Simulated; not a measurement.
# The cluster C3Si6: inputs that go wrong

1 input was typed for the cluster C3Si6. Each is run as it stands; the log then has to tell whether the result can be used.

Method: the settings change from run to run; program: unnamed code, Gaussian basis.

5 further runs of the same task are left out: 3 that didn't finish, 2 set aside as unsound or not needed. Runs told in other sessions of the task aren't counted.

## 1. The relaxed structure

The structure was relaxed beforehand with B3LYP-D4/def2-SVP.

9 atoms, charge 0, spin multiplicity 1.

Atoms are counted from 1 here; the program's logs count them from 0.

Bond lengths: Si1–Si6 2.545 Å, Si1–C9 1.832 Å, Si2–Si6 2.545 Å, Si2–C9 1.832 Å, Si3–Si4 2.493 Å, Si3–Si5 2.494 Å, Si3–C7 1.866 Å, Si4–C8 1.843 Å, Si5–C8 1.843 Å, Si6–C9 2.155 Å, C7–C8 1.600 Å, C7–C9 1.494 Å. Angles: Si6–Si1–C9 56.2°, Si6–Si2–C9 56.2°, Si4–Si3–Si5 89.7°, Si4–Si3–C7 60.3°, Si5–Si3–C7 60.3°, Si3–Si4–C8 62.4°, Si3–Si5–C8 62.4°, Si1–Si6–Si2 89.2°, Si1–Si6–C9 44.9°, Si2–Si6–C9 44.9°, Si3–C7–C8 83.4°, Si3–C7–C9 156.3°, C8–C7–C9 120.3°, Si4–C8–Si5 145.2°, Si4–C8–C7 81.5°, Si5–C8–C7 81.5°, Si1–C9–Si2 154.7°, Si1–C9–Si6 78.9° and more.

## 2. Attempt 1

The input, in.yaml:

```yaml
crystal:
  periodic: [false, false, false]
  atoms:
    - {symbol: Si, position_ang: [-1.611558, -1.429700, -0.921593]}
    - {symbol: Si, position_ang: [-0.944689, 2.065298, -0.575659]}
    - {symbol: Si, position_ang: [0.587922, -0.326668, 2.212810]}
    - {symbol: Si, position_ang: [0.820925, -1.992710, 0.372571]}
    - {symbol: Si, position_ang: [1.481738, 1.445333, 0.701690]}
    - {symbol: Si, position_ang: [0.030161, 0.191398, -1.994847]}
    - {symbol: C, position_ang: [-0.236236, -0.010254, 0.569366]}
    - {symbol: C, position_ang: [1.239226, -0.238645, -0.006497]}
    - {symbol: C, position_ang: [-1.367479, 0.295948, -0.357842]}
basis:
  gaussian: {orbitals: def2-TZVP}
hamiltonian: {xc: {name: HF}}
correlation: {method: mp2, frozen_orbitals: {Si: 0}}
output: {forces: true}
```

Command:

```
$ dft run in.yaml --threads 4 --pin off --events-out ev --progress --plain --max-ram 4787MiB
```

Standard output:

```text
Functional definition: HF
  name "HF"
  cite "Fock, Z. Phys. 61, 126 (1930) doi:10.1007/BF01340294"
  parent pbe
  exchange = exact_x
  correlation = 0
Error: "frozen_orbitals" has no count for C
```

Run time: 0.05 s. Hardware: 4 threads of Arm Neoverse V1, shared host.

What is wrong: Refused before any calculation. Frozen orbitals are typed for one element alone, and the program wants a count for each. To mend it, leave frozen_orbitals out, or give every element a count that its core really has.

## 3. How the tries ended

| attempt | level | ended | cause | time |
| --- | --- | --- | --- | --- |
| 1 | MP2/def2-TZVP | refused | frozen orbitals are typed for one element alone, and the program wants a count for each | 0.05 s |

In words: 1 refused. A refusal costs next to no computing time.
